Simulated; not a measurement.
**B₂Br₂Cl₂H₂: a spread of methods and bases**

How do the results and run time of B₂Br₂Cl₂H₂ respond when the settings are drawn wide?

Method: the settings change from run to run; program: unnamed code, Gaussian basis.

## 1. The relaxed structure

The structure was relaxed beforehand with PBE0-D4 in a triple-zeta def2 set.

SMILES `Cl[B@H-]1[Br+][B@H-](Cl)[Br+]1`, 8 atoms, charge 0, spin multiplicity 1.

Atoms are counted from 1 here; the program's logs count them from 0.

Bond lengths: Cl1–B2 1.764 Å, B2–Br3 2.126 Å, B2–Br6 2.126 Å, B2–H7 1.185 Å, Br3–B4 2.125 Å, B4–Cl5 1.760 Å, B4–Br6 2.125 Å, B4–H8 1.185 Å. Angles: Cl1–B2–Br3 112.2°, Cl1–B2–Br6 112.2°, Cl1–B2–H7 119.4°, Br3–B2–Br6 94.4°, Br3–B2–H7 107.8°, Br6–B2–H7 107.8°, B2–Br3–B4 83.7°, Br3–B4–Cl5 112.7°, Br3–B4–Br6 94.4°, Br3–B4–H8 107.1°, Cl5–B4–Br6 112.8°, Cl5–B4–H8 119.7°, Br6–B4–H8 107.1°, B2–Br6–B4 83.7°.

## 2. BHLYP/cc-pVTZ

Options: D3(BJ) with three-body dispersion.

Input file in.yaml:

```yaml
crystal:
  periodic: [false, false, false]
  atoms:
    - {symbol: Cl, position_ang: [0.654184, 0.004940, 2.587656]}
    - {symbol: B, position_ang: [1.045415, 0.379233, 0.909047]}
    - {symbol: Br, position_ang: [-0.484864, 1.508635, -0.040963]}
    - {symbol: B, position_ang: [-1.010882, -0.364905, -0.895777]}
    - {symbol: Cl, position_ang: [-1.250449, -0.275109, -2.637104]}
    - {symbol: Br, position_ang: [0.818717, -1.307442, -0.365115]}
    - {symbol: H, position_ang: [2.083550, 0.889398, 0.652911]}
    - {symbol: H, position_ang: [-1.855662, -0.834741, -0.210635]}
basis:
  gaussian: {orbitals: cc-pVTZ}
hamiltonian: {xc: {name: BHLYP}, dispersion: d3bjatm}
```

Launch:

```console
> dft run in.yaml --threads 4 --pin off --events-out ev --progress --plain --max-ram 11315MiB
```

Standard output:

```text
Functional definition: BHLYP
  name "BHLYP"
  cite "Becke, J. Chem. Phys. 98, 1372 (1993) doi:10.1063/1.464304"
  cite "Becke, Phys. Rev. A 38, 3098 (1988) doi:10.1103/PhysRevA.38.3098"
  cite "Lee, Yang & Parr, Phys. Rev. B 37, 785 (1988) doi:10.1103/PhysRevB.37.785"
  parameter a = 0.5
  exchange = (1 - a)*b88_x + a*exact_x
  correlation = lyp_c
2186 factors; their error is unknown
mean field evaluation 1: about -166527.1251 eV, gradient 1.6e1 eV
mean field evaluation 2: about -166527.6759 eV, gradient 9.4e0 eV
mean field evaluation 4: about -166527.8718 eV, gradient 6.0e-1 eV
mean field evaluation 8: about -166529.0866 eV, gradient 9.2e-1 eV
mean field evaluation 16: about -166529.0871 eV, gradient 6.7e-5 eV
mean field -166529.08706325 eV, -6119.8310721050 hartree, gradient 6.7e-5 eV, S^2 0.000000; 0 other end points of the search recorded, 0 dependent functions left out
reference -166529.08726338 eV, -6119.8310794598 hartree; 58, 58 occupied and 184, 184 virtual orbitals, 2186 factors
Total energy: -166529.64081067 eV, -6119.8514219475 hartree
```

Wall time 4.6 s (4 threads of Arm Neoverse V2, shared host); peak memory 0.99 GiB.

## 3. BHLYP/def2-TZVPP

Set apart from the defaults: D3(BJ) with three-body dispersion, the search for lower states set to light.

Changes to in.yaml since step 2:

```diff
@@ -12,3 +12,4 @@
 basis:
-  gaussian: {orbitals: cc-pVTZ}
+  gaussian: {orbitals: def2-TZVPP}
 hamiltonian: {xc: {name: BHLYP}, dispersion: d3bjatm}
+scf: {lower_state_search: light}
```

Launched as before.

Standard output:

```text
Functional definition: BHLYP
  name "BHLYP"
  cite "Becke, J. Chem. Phys. 98, 1372 (1993) doi:10.1063/1.464304"
  cite "Becke, Phys. Rev. A 38, 3098 (1988) doi:10.1103/PhysRevA.38.3098"
  cite "Lee, Yang & Parr, Phys. Rev. B 37, 785 (1988) doi:10.1103/PhysRevB.37.785"
  parameter a = 0.5
  exchange = (1 - a)*b88_x + a*exact_x
  correlation = lyp_c
2134 factors; their error is unknown
mean field evaluation 1: about -166523.4688 eV, gradient 1.7e1 eV
mean field evaluation 2: about -166524.0373 eV, gradient 1.1e1 eV
mean field evaluation 4: about -166524.2792 eV, gradient 9.9e-1 eV
mean field evaluation 8: about -166526.1953 eV, gradient 1.1e0 eV
mean field evaluation 16: about -166526.1962 eV, gradient 6.0e-5 eV
mean field -166526.19623870 eV, -6119.7248362625 hartree, gradient 6.0e-5 eV, S^2 0.000000; 0 other end points of the search recorded, 0 dependent functions left out
reference -166526.19643984 eV, -6119.7248436541 hartree; 58, 58 occupied and 212, 212 virtual orbitals, 2134 factors
Total energy: -166526.74998713 eV, -6119.7451861417 hartree
```

Wall time 4.9 s (4 threads of Arm Neoverse V2, shared host); peak memory 1.1 GiB.

## 4. SVWN5/cc-pVTZ-DK

Set apart from the defaults: unrestricted orbitals.

Changes to in.yaml since step 3:

```diff
@@ -12,4 +12,4 @@
 basis:
-  gaussian: {orbitals: def2-TZVPP}
-hamiltonian: {xc: {name: BHLYP}, dispersion: d3bjatm}
-scf: {lower_state_search: light}
+  gaussian: {orbitals: cc-pVTZ-DK}
+magnetization: {spin_polarized: true, initial_magnetization: 0}
+hamiltonian: {xc: {name: SVWN5}}
```

Same command.

Standard output:

```text
Functional definition: SVWN5
  name "SVWN5"
  cite "Dirac, Proc. Camb. Phil. Soc. 26, 376 (1930) doi:10.1017/S0305004100016108"
  cite "Slater, Phys. Rev. 81, 385 (1951) doi:10.1103/PhysRev.81.385"
  cite "Vosko, Wilk & Nusair, Can. J. Phys. 58, 1200 (1980) doi:10.1139/p80-159"
  exchange = slater_x
  correlation = vwn5_c
1856 factors; their error is unknown
mean field evaluation 1: about -168049.9604 eV, gradient 3.1e1 eV
mean field evaluation 2: about -168040.4397 eV, gradient 5.1e1 eV
mean field evaluation 4: about -168054.7865 eV, gradient 3.5e0 eV
mean field evaluation 8: about -168054.8422 eV, gradient 5.5e-2 eV
mean field evaluation 16: about -168054.8068 eV, gradient 2.0e-4 eV
mean field -168054.80680259 eV, -6175.9002383559 hartree, gradient 4.1e-5 eV, S^2 0.000000; 0 other end points of the search recorded, 0 dependent functions left out
reference -168054.80684111 eV, -6175.9002397713 hartree; 58, 58 occupied and 184, 184 virtual orbitals, 1856 factors
Total energy: -168054.80684111 eV, -6175.9002397713 hartree
Relativity: scalar
```

It took 2.9 s on 4 threads of Arm Neoverse V2, shared host; peak memory 0.51 GiB.

⟨S²⟩ 0.000.

## 5. wB97X-V/aug-pcseg-2

This run has high accuracy.

Changes to in.yaml since step 4:

```diff
@@ -12,4 +12,4 @@
 basis:
-  gaussian: {orbitals: cc-pVTZ-DK}
-magnetization: {spin_polarized: true, initial_magnetization: 0}
-hamiltonian: {xc: {name: SVWN5}}
+  gaussian: {orbitals: aug-pcseg-2}
+hamiltonian: {xc: {name: wB97X-V}}
+accuracy: high
```

Launched as before.

Standard output, cut to the lines that bear on the results:

```text
Functional definition: wB97X-V
  name "wB97X-V"
  cite "Mardirossian & Head-Gordon, Phys. Chem. Chem. Phys. 16, 9904 (2014) doi:10.1039/C3CP54374A"
  cite "Becke, J. Chem. Phys. 107, 8554 (1997) doi:10.1063/1.475007"
  cite "Vydrov & Van Voorhis, J. Chem. Phys. 133, 244103 (2010) doi:10.1063/1.3521275"
[...]
      + integral(e_c_pw_opposite_spin*poly(b97_u_opposite, cos0, cos1)) + vv10(b, c)
5317 factors; integrals over basis functions are off by at most 4.7e-9 eV
944 factors; integrals over basis functions are off by at most 2.4e-9 eV
[...]
mean field -166513.70534869 eV, -6119.2658045211 hartree, gradient 2.5e-8 eV, S^2 0.000000; 0 other end points of the search recorded, 0 dependent functions left out
reference -166513.70534836 eV, -6119.2658045090 hartree; 58, 58 occupied and 298, 298 virtual orbitals, 5317 factors
Total energy: -166513.70534836 eV, -6119.2658045090 hartree
```

It took 1.7 min on 4 threads of Arm Neoverse V2, shared host; peak memory 5.8 GiB.

## 6. PBE/cc-pVDZ

Set apart from the defaults: atoms shaken by 0.15 Å, D4 dispersion, relativity set to none.

Input file in.yaml:

```yaml
crystal:
  periodic: [false, false, false]
  atoms:
    - {symbol: Cl, position_ang: [0.578093, -0.090571, 2.589262]}
    - {symbol: B, position_ang: [1.309094, 0.229564, 0.986702]}
    - {symbol: Br, position_ang: [-0.460037, 1.639356, -0.196062]}
    - {symbol: B, position_ang: [-1.018284, -0.406355, -0.971315]}
    - {symbol: Cl, position_ang: [-1.218886, -0.335706, -2.771079]}
    - {symbol: Br, position_ang: [0.888474, -1.405320, -0.372634]}
    - {symbol: H, position_ang: [2.006488, 1.198426, 0.792547]}
    - {symbol: H, position_ang: [-2.090582, -0.996170, -0.252328]}
basis:
  gaussian: {orbitals: cc-pVDZ}
hamiltonian: {xc: {name: PBE}, dispersion: d4, pseudopotentials: {relativity: none}}
```

Launched as before.

Standard output:

```text
Functional definition: PBE
  name "PBE"
  cite "Perdew, Burke & Ernzerhof, Phys. Rev. Lett. 77, 3865 (1996) doi:10.1103/PhysRevLett.77.3865"
  parent pbe
  parameter kappa = 0.804
  parameter beta = 0.06672455060314922
  exchange = pbe_x(kappa = kappa, mu = beta*pi^2/3)
  correlation = pbe_c(beta = beta)
1672 factors; their error is unknown
mean field evaluation 1: about -166489.0708 eV, gradient 2.2e1 eV
mean field evaluation 2: about -166487.4484 eV, gradient 3.1e1 eV
mean field evaluation 4: about -166490.7058 eV, gradient 2.6e0 eV
mean field evaluation 8: about -166490.7273 eV, gradient 5.2e-2 eV
mean field evaluation 16: about -166490.6346 eV, gradient 1.8e-4 eV
mean field -166490.63464965 eV, -6118.4179719693 hartree, gradient 1.5e-5 eV, S^2 0.000000; 0 other end points of the search recorded, 0 dependent functions left out
reference -166490.63468357 eV, -6118.4179732158 hartree; 58, 58 occupied and 70, 70 virtual orbitals, 1672 factors
Total energy: -166490.98208161 eV, -6118.4307398582 hartree
```

It took 1.4 s on 4 threads of Arm Neoverse V2, shared host.

## 7. wB97/STO-3G

This run has charge +1, multiplicity 2, coordinates scaled by 0.96.

Input file in.yaml:

```yaml
crystal:
  periodic: [false, false, false]
  atoms:
    - {symbol: Cl, position_ang: [0.628016, 0.004742, 2.484150]}
    - {symbol: B, position_ang: [1.003598, 0.364063, 0.872685]}
    - {symbol: Br, position_ang: [-0.465469, 1.448290, -0.039324]}
    - {symbol: B, position_ang: [-0.970446, -0.350309, -0.859946]}
    - {symbol: Cl, position_ang: [-1.200431, -0.264104, -2.531620]}
    - {symbol: Br, position_ang: [0.785969, -1.255144, -0.350510]}
    - {symbol: H, position_ang: [2.000208, 0.853823, 0.626795]}
    - {symbol: H, position_ang: [-1.781436, -0.801351, -0.202209]}
basis:
  gaussian: {orbitals: STO-3G}
total_charge: 1
magnetization: {spin_polarized: true, initial_magnetization: 1}
hamiltonian: {xc: {name: wB97}}
output: {forces: true}
```

Launched as before.

Standard output, cut to the lines that bear on the results:

```text
Functional definition: wB97
  name "wB97"
  cite "Chai & Head-Gordon, J. Chem. Phys. 128, 084106 (2008) doi:10.1063/1.2834918"
  cite "Becke, J. Chem. Phys. 107, 8554 (1997) doi:10.1063/1.475007"
[...]
  # The coefficients of nought are those of the uniform gas.
[...]
      + integral(e_c_pw_opposite_spin*poly(b97_u_opposite, 1, cos1, cos2, cos3, cos4))
732 factors; integrals over basis functions are off by at most 5.9e-5 eV
273 factors; integrals over basis functions are off by at most 1.9e-6 eV
[...]
mean field -164704.40190481 eV, -6052.7751293483 hartree, gradient 1.4e-6 eV, S^2 0.754564; 6 other end points of the search recorded, 0 dependent functions left out
[...]
reference -164704.40189951 eV, -6052.7751291535 hartree; 58, 57 occupied and 8, 9 virtual orbitals, 732 factors
Total energy: -164704.40189951 eV, -6052.7751291535 hartree
Atom 0 at     0.628016     0.004742     2.484150 Å, force    -0.122411    -0.445667     3.378548 eV/Å
Atom 1 at     1.003598     0.364063     0.872685 Å, force    -1.588013    -0.535758    -1.732231 eV/Å
Atom 2 at    -0.465469     1.448290    -0.039324 Å, force    -0.578022     1.283628     0.197335 eV/Å
Atom 3 at    -0.970446    -0.350309    -0.859946 Å, force     2.567449     1.117532     0.615487 eV/Å
Atom 4 at    -1.200431    -0.264104    -2.531620 Å, force    -1.136201    -0.159128    -3.188911 eV/Å
Atom 5 at     0.785969    -1.255144    -0.350510 Å, force     0.608648    -1.280449    -0.098361 eV/Å
Atom 6 at     2.000208     0.853823     0.626795 Å, force     1.672588     0.830434    -0.487966 eV/Å
Atom 7 at    -1.781436    -0.801351    -0.202209 Å, force    -1.424038    -0.810591     1.316100 eV/Å
Dipole moment:     0.027898     0.025059    -0.105451 e Å
```

Wall time 11 s (4 threads of Arm Neoverse V2, shared host); peak memory 0.35 GiB.

Largest force 3.410 eV/Å, ⟨S²⟩ 0.755.

## 8. RPBE/def2-SVP

Set apart from the defaults: atoms shaken by 0.15 Å.

Input file in.yaml:

```yaml
crystal:
  periodic: [false, false, false]
  atoms:
    - {symbol: Cl, position_ang: [0.590982, 0.070813, 2.550004]}
    - {symbol: B, position_ang: [1.194280, 0.195198, 0.897384]}
    - {symbol: Br, position_ang: [-0.280046, 1.627693, -0.014723]}
    - {symbol: B, position_ang: [-0.868143, -0.515737, -1.066142]}
    - {symbol: Cl, position_ang: [-1.195288, -0.407991, -2.558982]}
    - {symbol: Br, position_ang: [0.852228, -1.253887, -0.716464]}
    - {symbol: H, position_ang: [2.114706, 0.918658, 0.783631]}
    - {symbol: H, position_ang: [-1.610452, -1.118512, -0.373362]}
basis:
  gaussian: {orbitals: def2-SVP}
hamiltonian: {xc: {name: RPBE}}
output: {forces: true}
```

Same command.

Standard output, cut to the lines that bear on the results:

```text
Functional definition: RPBE
  name "RPBE"
  cite "Hammer, Hansen & Nørskov, Phys. Rev. B 59, 7413 (1999) doi:10.1103/PhysRevB.59.7413"
  cite "Perdew, Burke & Ernzerhof, Phys. Rev. Lett. 77, 3865 (1996) doi:10.1103/PhysRevLett.77.3865"
[...]
1504 factors; their error is unknown
[...]
mean field -166487.72961320 eV, -6118.3112138488 hartree, gradient 2.6e-5 eV, S^2 0.000000; 0 other end points of the search recorded, 0 dependent functions left out
[...]
reference -166487.72964618 eV, -6118.3112150607 hartree; 58, 58 occupied and 80, 80 virtual orbitals, 1504 factors
Total energy: -166487.72964618 eV, -6118.3112150607 hartree
Atom 0 at     0.590982     0.070813     2.550004 Å, force     0.076849    -1.119458     0.456572 eV/Å
Atom 1 at     1.194280     0.195198     0.897384 Å, force    -1.471757     1.543551    -0.163002 eV/Å
Atom 2 at    -0.280046     1.627693    -0.014723 Å, force    -0.395182    -0.566680    -0.475414 eV/Å
Atom 3 at    -0.868143    -0.515737    -1.066142 Å, force     0.005056     0.145438     7.857513 eV/Å
Atom 4 at    -1.195288    -0.407991    -2.558982 Å, force    -2.404136     1.183015    -9.653084 eV/Å
Atom 5 at     0.852228    -1.253887    -0.716464 Å, force     3.644467    -1.119266     1.513474 eV/Å
Atom 6 at     2.114706     0.918658     0.783631 Å, force     1.280762    -0.394702    -0.475846 eV/Å
Atom 7 at    -1.610452    -1.118512    -0.373362 Å, force    -0.736059     0.328101     0.939787 eV/Å
Dipole moment:     0.115114    -0.307527    -0.309300 e Å
```

Wall time 1.4 s (4 threads of Arm Neoverse V2, shared host).

Largest force 10.018 eV/Å, dipole 2.17 D.

## 9. B2PLYP/def2-SVP

Input file in.yaml:

```yaml
crystal:
  periodic: [false, false, false]
  atoms:
    - {symbol: Cl, position_ang: [0.654184, 0.004940, 2.587656]}
    - {symbol: B, position_ang: [1.045415, 0.379233, 0.909047]}
    - {symbol: Br, position_ang: [-0.484864, 1.508635, -0.040963]}
    - {symbol: B, position_ang: [-1.010882, -0.364905, -0.895777]}
    - {symbol: Cl, position_ang: [-1.250449, -0.275109, -2.637104]}
    - {symbol: Br, position_ang: [0.818717, -1.307442, -0.365115]}
    - {symbol: H, position_ang: [2.083550, 0.889398, 0.652911]}
    - {symbol: H, position_ang: [-1.855662, -0.834741, -0.210635]}
basis:
  gaussian: {orbitals: def2-SVP}
hamiltonian: {xc: {name: B2PLYP}}
output: {forces: true}
```

Launched as before.

Standard output, cut to the lines that bear on the results:

```text
Functional definition: B2PLYP
  name "B2PLYP"
  cite "Grimme, J. Chem. Phys. 124, 034108 (2006) doi:10.1063/1.2148954"
  cite "Becke, Phys. Rev. A 38, 3098 (1988) doi:10.1103/PhysRevA.38.3098"
  cite "Lee, Yang & Parr, Phys. Rev. B 37, 785 (1988) doi:10.1103/PhysRevB.37.785"
[...]
1319 factors; integrals over basis functions are off by at most 1.3e-3 eV
[...]
mean field -166460.87697834 eV, -6117.3243977192 hartree, gradient 3.8e-6 eV, S^2 0.000000; 0 other end points of the search recorded, 0 dependent functions left out
30 core orbitals not correlated: weight in the atoms' cores, before any rotation towards them, 1.000 or more for the frozen orbitals, at most 0.000 for the correlated occupied ones
reference -166460.87714521 eV, -6117.3244038516 hartree; 28, 28 occupied and 80, 80 virtual orbitals, 1319 factors
second order -30.41413728 eV of doubles, -0.00000000 eV of singles
[...]
Total energy: -166469.08896228 eV, -6117.6261825626 hartree
Atom 0 at     0.654184     0.004940     2.587656 Å, force    -0.031459    -0.043131     0.246951 eV/Å
Atom 1 at     1.045415     0.379233     0.909047 Å, force     0.003953    -0.003527     0.051888 eV/Å
Atom 2 at    -0.484864     1.508635    -0.040963 Å, force    -0.083252     0.264654    -0.000778 eV/Å
Atom 3 at    -1.010882    -0.364905    -0.895777 Å, force    -0.006860     0.004710    -0.060327 eV/Å
Atom 4 at    -1.250449    -0.275109    -2.637104 Å, force    -0.065690    -0.001292    -0.257668 eV/Å
Atom 5 at     0.818717    -1.307442    -0.365115 Å, force     0.145337    -0.229265    -0.058021 eV/Å
Atom 6 at     2.083550     0.889398     0.652911 Å, force     0.212251     0.103117    -0.045694 eV/Å
Atom 7 at    -1.855662    -0.834741    -0.210635 Å, force    -0.174280    -0.095266     0.123648 eV/Å
Dipole moment:     0.062216     0.033790    -0.044386 e Å
```

It took 7 s on 4 threads of Arm Neoverse V2, shared host; peak memory 0.54 GiB.

Largest force 0.278 eV/Å, dipole 0.40 D.

## 10. wB97X-V/cc-pVDZ

Set apart from the defaults: charge +1, multiplicity 2, the search for lower states set to full.

Changes to in.yaml since step 9:

```diff
@@ -12,4 +12,7 @@
 basis:
-  gaussian: {orbitals: def2-SVP}
-hamiltonian: {xc: {name: B2PLYP}}
+  gaussian: {orbitals: cc-pVDZ}
+total_charge: 1
+magnetization: {spin_polarized: true, initial_magnetization: 1}
+hamiltonian: {xc: {name: wB97X-V}}
+scf: {lower_state_search: full}
 output: {forces: true}
```

Launched as before.

Standard output, cut to the lines that bear on the results:

```text
Functional definition: wB97X-V
  name "wB97X-V"
  cite "Mardirossian & Head-Gordon, Phys. Chem. Chem. Phys. 16, 9904 (2014) doi:10.1039/C3CP54374A"
  cite "Becke, J. Chem. Phys. 107, 8554 (1997) doi:10.1063/1.475007"
  cite "Vydrov & Van Voorhis, J. Chem. Phys. 133, 244103 (2010) doi:10.1063/1.3521275"
[...]
      + integral(e_c_pw_opposite_spin*poly(b97_u_opposite, cos0, cos1)) + vv10(b, c)
1368 factors; integrals over basis functions are off by at most 1.0e-3 eV
312 factors; integrals over basis functions are off by at most 4.0e-6 eV
[...]
mean field -166497.50640524 eV, -6118.6705043293 hartree, gradient 6.9e-7 eV, S^2 0.757889; 6 other end points of the search recorded, 0 dependent functions left out
[...]
reference -166497.50640365 eV, -6118.6705042711 hartree; 58, 57 occupied and 70, 71 virtual orbitals, 1368 factors
Total energy: -166497.50640365 eV, -6118.6705042711 hartree
Atom 0 at     0.654184     0.004940     2.587656 Å, force     0.281369     0.178093    -0.416391 eV/Å
Atom 1 at     1.045415     0.379233     0.909047 Å, force    -1.550248    -0.819557     0.883746 eV/Å
Atom 2 at    -0.484864     1.508635    -0.040963 Å, force    -0.133907    -0.079532     0.067221 eV/Å
Atom 3 at    -1.010882    -0.364905    -0.895777 Å, force     1.712812     0.982507    -1.649506 eV/Å
Atom 4 at    -1.250449    -0.275109    -2.637104 Å, force    -0.190995    -0.165616     0.667330 eV/Å
Atom 5 at     0.818717    -1.307442    -0.365115 Å, force    -0.141817    -0.063054     0.068829 eV/Å
Atom 6 at     2.083550     0.889398     0.652911 Å, force     0.677965     0.368804    -0.477059 eV/Å
Atom 7 at    -1.855662    -0.834741    -0.210635 Å, force    -0.655180    -0.401646     0.855829 eV/Å
Dipole moment:    -0.065282    -0.012222    -0.156169 e Å
```

Wall time 55 s (4 threads of Arm Neoverse V2, shared host); peak memory 0.95 GiB.

Largest force 2.573 eV/Å, ⟨S²⟩ 0.758.

## 11. All runs side by side

| level | charge | multiplicity | geometry | functions | energy (eV) | time |
| --- | --- | --- | --- | --- | --- | --- |
| BHLYP/cc-pVTZ | 0 | 1 | relaxed | 242 | -166529.641 | 4.6 s |
| BHLYP/def2-TZVPP | 0 | 1 | relaxed | 270 | -166526.750 | 4.9 s |
| SVWN5/cc-pVTZ-DK | 0 | 1 | relaxed | 242 | -168054.807 | 2.9 s |
| wB97X-V/aug-pcseg-2 | 0 | 1 | relaxed | 356 | -166513.705 | 1.7 min |
| PBE/cc-pVDZ | 0 | 1 | shaken | 128 | -166490.982 | 1.4 s |
| wB97/STO-3G | 1 | 2 | scaled | 66 | -164704.402 | 11 s |
| RPBE/def2-SVP | 0 | 1 | shaken | 138 | -166487.730 | 1.4 s |
| B2PLYP/def2-SVP | 0 | 1 | relaxed | 138 | -166469.089 | 7 s |
| wB97X-V/cc-pVDZ | 1 | 2 | relaxed | 128 | -166497.506 | 55 s |

## 12. Outcome

| quantity | value |
| --- | --- |
| runs | 9 |
| quickest | PBE/cc-pVDZ, 1.4 s |
| slowest | wB97X-V/aug-pcseg-2, 1.7 min |
| spread of total energies, same state and geometry | 1585.7 eV |

wB97X-V/aug-pcseg-2 took 71 times as long as PBE/cc-pVDZ. The jobs differ in tasks and options as well as level. Total energies at one charge and spin differ by 1586 eV between levels, so only differences within one level mean anything. Some of these runs are scalar-relativistic and others not, which shifts the totals of all-electron atoms past neon by several eV an atom and more; core potentials, where a basis has them, take the core out of the total altogether. At the PBE0-D4/def2-TZVP geometry and in the same state, the sound runs without point charges leave forces up to 0.28 eV/Å (B2PLYP/def2-SVP), against 10.0 eV/Å where the atoms were moved.
